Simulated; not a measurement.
# TiO: tests of the settings

This session on TiO sets out to test the k-point mesh shifted by half a step.

Program: an electronic-structure code. Level of theory: DFT PBE, scalar-relativistic, plane waves, PAW. These are calculated values, not measurements.

4 further runs of the same task are left out: 3 for a known fault of the program, 1 set aside as unsound or not needed. Runs told in other sessions of the task aren't counted.

## Step 1: The structure to begin with

It takes space group C2/m (No. 12, monoclinic). Conventional cell: a = 9.340 Å, b = 4.142 Å, c = 5.855 Å, α = 90.00°, β = 107.53°, γ = 90.00°. Ti (site symmetry 2/m) has 4 O at 2.03 to 2.23 Å in its first shell of neighbours. Around Ti (site symmetry m) lie 5 O at 1.95 to 2.17 Å. Ti (site symmetry m) has 5 O at 2.07 to 2.11 Å in its first shell of neighbours. O (site symmetry m) is surrounded by 5 Ti at 1.95 to 2.23 Å. O (site symmetry m) has 5 Ti at 2.03 to 2.17 Å in its first shell of neighbours. O (site symmetry 2/m) has 4 Ti at 2.04 to 2.07 Å in its first shell of neighbours.

Coordinates:

```cif
data_structure
_symmetry_space_group_name_H-M 'P 1'
_symmetry_Int_Tables_number 1
_cell_length_a 5.1086
_cell_length_b 5.1086
_cell_length_c 5.8550
_cell_angle_alpha 105.983
_cell_angle_beta 105.983
_cell_angle_gamma 47.832
_cell_volume 107.99
loop_
_atom_site_label
_atom_site_type_symbol
_atom_site_fract_x
_atom_site_fract_y
_atom_site_fract_z
_atom_site_occupancy
Ti1 Ti 0.00000 0.00000 0.50000 1
Ti2 Ti 0.33600 0.33600 0.16400 1
Ti3 Ti 0.66400 0.66400 0.83600 1
Ti4 Ti 0.34000 0.34000 0.66660 1
Ti5 Ti 0.66000 0.66000 0.33340 1
O1 O 0.18100 0.18100 0.32400 1
O2 O 0.81900 0.81900 0.67600 1
O3 O 0.16500 0.16500 0.81900 1
O4 O 0.83500 0.83500 0.18100 1
O5 O 0.50000 0.50000 0.00000 1
```

The structure comes from the Crystallography Open Database; it is used as listed.

## Step 2: The base input

input.yaml

```yaml
crystal:
  lattice:
    - [4.669998468, -2.071, 0.0]
    - [4.669998468, 2.071, 0.0]
    - [-1.763559176, 0.0, 5.583089112]
  atoms:
    - { symbol: Ti, position: [0.0, 0.0, 0.5] }
    - { symbol: Ti, position: [0.336, 0.336, 0.164] }
    - { symbol: Ti, position: [0.664, 0.664, 0.836] }
    - { symbol: Ti, position: [0.34, 0.34, 0.6666] }
    - { symbol: Ti, position: [0.66, 0.66, 0.3334] }
    - { symbol: O, position: [0.181, 0.181, 0.324] }
    - { symbol: O, position: [0.819, 0.819, 0.676] }
    - { symbol: O, position: [0.165, 0.165, 0.819] }
    - { symbol: O, position: [0.835, 0.835, 0.181] }
    - { symbol: O, position: [0.5, 0.5, 0.0] }
basis:
  ecutwfc: 420
kpoints:
  mp_grid: { grid: [10, 10, 6] }
hamiltonian:
  xc: pbe
scf:
  occupations: { method: gaussian, width: 0.1 }
output:
  forces: true
  stress: true
  eigenvalues: true
  populations: true
```

Its results, from an earlier run: -1534.7822 eV/atom at zero smearing, pressure 2.29 GPa, largest force 2.024 eV/Å, no gap on the mesh, in 7 SCF cycles and 84 s.

## Step 3: K-point mesh shifted by half a step set to 4×4×4

Edit input.yaml of step 2 so:

```diff
@@ -19,3 +19,3 @@
 kpoints:
-  mp_grid: { grid: [10, 10, 6] }
+  mp_grid: { grid: [4, 4, 4], shift: [0.5, 0.5, 0.5] }
 hamiltonian:
@@ -28,2 +28 @@
   eigenvalues: true
-  populations: true
```

Started as:

```console
$ dft run input.yaml --threads 2 --pin off --max-ram 5120MiB --backend cpu --events-out ev --progress --plain --runs-dir out
```

Standard output, cut to the lines that bear on the results:

```text
Warning: RAYON_NUM_THREADS=2 ignored (pool sized by the plan → 2); use --threads N
[...]
Pseudopotentials: kind: paw
Pseudopotential: Ti, paw, valence charge 12, recommended cutoff 420 eV (normal), Ti.paw
Pseudopotential: O, paw, valence charge 6, recommended cutoff 420 eV (normal), O.paw
Functional definition: PBE
[...]
Crystal: 10 atoms, lattice volume = 107.994 Å³
Basis set: ecut = 420 eV, 2097 PW (Γ), exchange–correlation on 72×72×80 points (8 copies of the dense FFT grid, shifted against one another)
Bands: 55, of which v1, the nominal top of the filled ones, is band 45 counted from 1 (44 counted from 0)
Symmetry: 4 space group operations
Space group: C2/m (ITA 12), of the structure as read, at distance tolerance 4.8e-5 Å
k-points: 20 of 64
[...]
SCF iter   1: F=—  HF=-15347.859399 eV  |F-HF|=—  |Δ(HF+E_count)|=         —  Δρ=1.27e-2  dr2=3.17e-1  ethr=1.77e-3  ⟨swp⟩=4.5  Hψ=4142  notcnv=0
[...]
SCF iter   7: F=-15347.832550 eV  HF=-15347.832550 eV  |F-HF|=6.47e-9  |Δ(HF+E_count)|=   5.06e-9  Δρ=3.88e-6  dr2=1.43e-8  ethr=1.11e-10  ⟨swp⟩=13.2  Hψ=4566  notcnv=0
[...]
SCF converged after 7 iterations
Free energy (F): -15347.832550 eV
[...]
E sigma→0 (E₀):  -15347.818108 eV
Entropy (-TS):   -0.028884 eV (-2.888 meV/atom)
Fermi energy:    14.620638 eV
[...]
--- Forces (eV/Å), atoms counted from 1 ---
  atom   1  Ti     0.00000000     0.00000000     0.00000000
  atom   2  Ti     1.08003399    -0.00000000    -0.36952584
  atom   3  Ti    -1.08003399     0.00000000     0.36952584
  atom   4  Ti     0.88223185     0.00000000     0.39724439
  atom   5  Ti    -0.88223185    -0.00000000    -0.39724439
  atom   6  O     -1.77892677     0.00000000     0.91911586
  atom   7  O      1.77892677    -0.00000000    -0.91911586
  atom   8  O      0.10331874     0.00000000     0.68571392
[...]
--- Stress (GPa, compression-positive) ---
        1.901109      -0.000000      -1.543544
       -0.000000       4.481276       0.000000
       -1.543543       0.000000       0.519588
  P = ⅓ Tr σ = 2.3007 GPa (23.007 kbar)
--- Band table (eV; the first three rows and the last of 20) ---
[...]
```

Wall time 11 s (2 threads of Intel Xeon at 2.50GHz (Skylake/Cascade Lake), shared host); peak memory 0.47 GiB.

Result: -1534.7818 eV/atom at zero smearing, pressure 2.30 GPa, largest force 2.002 eV/Å and no gap on the mesh.

## Step 4: K-point mesh shifted by half a step set to 6×6×4

Edit input.yaml of step 3 so:

```diff
@@ -19,3 +19,3 @@
 kpoints:
-  mp_grid: { grid: [4, 4, 4], shift: [0.5, 0.5, 0.5] }
+  mp_grid: { grid: [6, 6, 4], shift: [0.5, 0.5, 0.5] }
 hamiltonian:
```

Started as:

```console
$ dft run input.yaml --threads 2 --pin off --max-ram 5120MiB --backend cpu --events-out ev --progress --plain --runs-dir out
```

Standard output, cut to the lines that bear on the results:

```text
Warning: RAYON_NUM_THREADS=2 ignored (pool sized by the plan → 2); use --threads N
[...]
[... 4 set-up lines as earlier in the session ...]
[...]
Crystal: 10 atoms, lattice volume = 107.994 Å³
Basis set: ecut = 420 eV, 2097 PW (Γ), exchange–correlation on 72×72×80 points (8 copies of the dense FFT grid, shifted against one another)
Bands: 55, of which v1, the nominal top of the filled ones, is band 45 counted from 1 (44 counted from 0)
[... 2 set-up lines as earlier in the session ...]
k-points: 42 of 144
[...]
SCF iter   1: F=—  HF=-15347.860386 eV  |F-HF|=—  |Δ(HF+E_count)|=         —  Δρ=1.26e-2  dr2=3.10e-1  ethr=1.77e-3  ⟨swp⟩=4.5  Hψ=8640  notcnv=0
[...]
SCF converged after 7 iterations
Free energy (F): -15347.833828 eV
[...]
E sigma→0 (E₀):  -15347.822283 eV
Entropy (-TS):   -0.023089 eV (-2.309 meV/atom)
Fermi energy:    14.632187 eV
[...]
--- Forces (eV/Å), atoms counted from 1 ---
  atom   1  Ti     0.00000000     0.00000000     0.00000000
  atom   2  Ti     1.11450791    -0.00000000    -0.29746705
  atom   3  Ti    -1.11450791     0.00000000     0.29746705
  atom   4  Ti     0.92376172     0.00000000     0.39611980
  atom   5  Ti    -0.92376172    -0.00000000    -0.39611980
  atom   6  O     -1.80362977     0.00000000     0.92466296
  atom   7  O      1.80362977    -0.00000000    -0.92466296
  atom   8  O      0.11197296     0.00000000     0.72729936
[...]
--- Stress (GPa, compression-positive) ---
        2.118818      -0.000000      -1.417902
       -0.000000       4.568990      -0.000000
       -1.417901      -0.000000       0.198819
  P = ⅓ Tr σ = 2.2955 GPa (22.955 kbar)
--- Band table (eV; the first three rows and the last of 42) ---
[...]
```

Wall time 18 s (2 threads of Intel Xeon at 2.50GHz (Skylake/Cascade Lake), shared host); peak memory 0.54 GiB.

This run gives -1534.7822 eV/atom at zero smearing, pressure 2.30 GPa, largest force 2.027 eV/Å and no gap on the mesh.

## Step 5: K-point mesh shifted by half a step set to 8×8×6

Edit input.yaml of step 4 so:

```diff
@@ -19,3 +19,3 @@
 kpoints:
-  mp_grid: { grid: [6, 6, 4], shift: [0.5, 0.5, 0.5] }
+  mp_grid: { grid: [8, 8, 6], shift: [0.5, 0.5, 0.5] }
 hamiltonian:
```

Started as:

```console
$ dft run input.yaml --threads 2 --pin off --max-ram 5120MiB --backend cpu --events-out ev --progress --plain --runs-dir out
```

Standard output, cut to the lines that bear on the results:

```text
Warning: RAYON_NUM_THREADS=2 ignored (pool sized by the plan → 2); use --threads N
[...]
[... 4 set-up lines as earlier in the session ...]
[...]
Crystal: 10 atoms, lattice volume = 107.994 Å³
Basis set: ecut = 420 eV, 2097 PW (Γ), exchange–correlation on 72×72×80 points (8 copies of the dense FFT grid, shifted against one another)
Bands: 55, of which v1, the nominal top of the filled ones, is band 45 counted from 1 (44 counted from 0)
[... 2 set-up lines as earlier in the session ...]
k-points: 108 of 384
[...]
SCF iter   1: F=—  HF=-15347.859246 eV  |F-HF|=—  |Δ(HF+E_count)|=         —  Δρ=1.24e-2  dr2=2.99e-1  ethr=1.77e-3  ⟨swp⟩=4.5  Hψ=22282  notcnv=0
[...]
SCF converged after 7 iterations
Free energy (F): -15347.834372 eV
[...]
E sigma→0 (E₀):  -15347.821811 eV
Entropy (-TS):   -0.025121 eV (-2.512 meV/atom)
Fermi energy:    14.634222 eV
[...]
--- Forces (eV/Å), atoms counted from 1 ---
  atom   1  Ti    -0.00000000     0.00000000     0.00000000
  atom   2  Ti     1.09858881    -0.00000000    -0.30578062
  atom   3  Ti    -1.09858881     0.00000000     0.30578062
  atom   4  Ti     0.89542885     0.00000000     0.40060400
  atom   5  Ti    -0.89542885    -0.00000000    -0.40060400
  atom   6  O     -1.80948025     0.00000000     0.93571234
  atom   7  O      1.80948025    -0.00000000    -0.93571234
  atom   8  O      0.11634286     0.00000000     0.72998600
[...]
--- Stress (GPa, compression-positive) ---
        2.037858      -0.000000      -1.490075
       -0.000000       4.569688       0.000000
       -1.490075       0.000000       0.262287
  P = ⅓ Tr σ = 2.2899 GPa (22.899 kbar)
--- Band table (eV; the first three rows and the last of 108) ---
[...]
```

It took 43 s on 2 threads of Intel Xeon at 2.50GHz (Skylake/Cascade Lake), shared host; peak memory 0.74 GiB.

Read-out: -1534.7822 eV/atom at zero smearing, pressure 2.29 GPa, largest force 2.037 eV/Å and no gap on the mesh.

## Step 6: What the k-point mesh shifted by half a step changes

Energies are per atom, extrapolated to zero smearing, and count from the base run (10×10×6 mesh through Γ, Gaussian smearing of 0.1 eV). Pressure is positive in compression.

| shifted mesh | ΔE (meV/atom) | pressure (GPa) | largest change of a force component (eV/Å) | irreducible points | SCF cycles | CPU time |
| --- | --- | --- | --- | --- | --- | --- |
| 4×4×4 | 0.38 | 2.30 | 0.065 | 20 | 7 | 20 s |
| 6×6×4 | -0.03 | 2.30 | 0.030 | 42 | 7 | 35 s |
| 8×8×6 | 0.01 | 2.29 | 0.014 | 108 | 7 | 83 s |

The times were taken beside other jobs on the same host; read them as orders of magnitude.

## Step 7: Outcome

```
                                                 quantity                   value
largest energy shift, k-point mesh shifted by half a step  0.38 meV/atom at 4×4×4
```

**Reading.** The densest shifted mesh lands 0.01 meV/atom from the base run. The listed cell is far from this method's equilibrium (2.3 GPa, forces up to 2.02 eV/Å), so its values are not those of the relaxed crystal. Spin polarisation is off in the runs that give these values; a magnetic solution could lie lower.
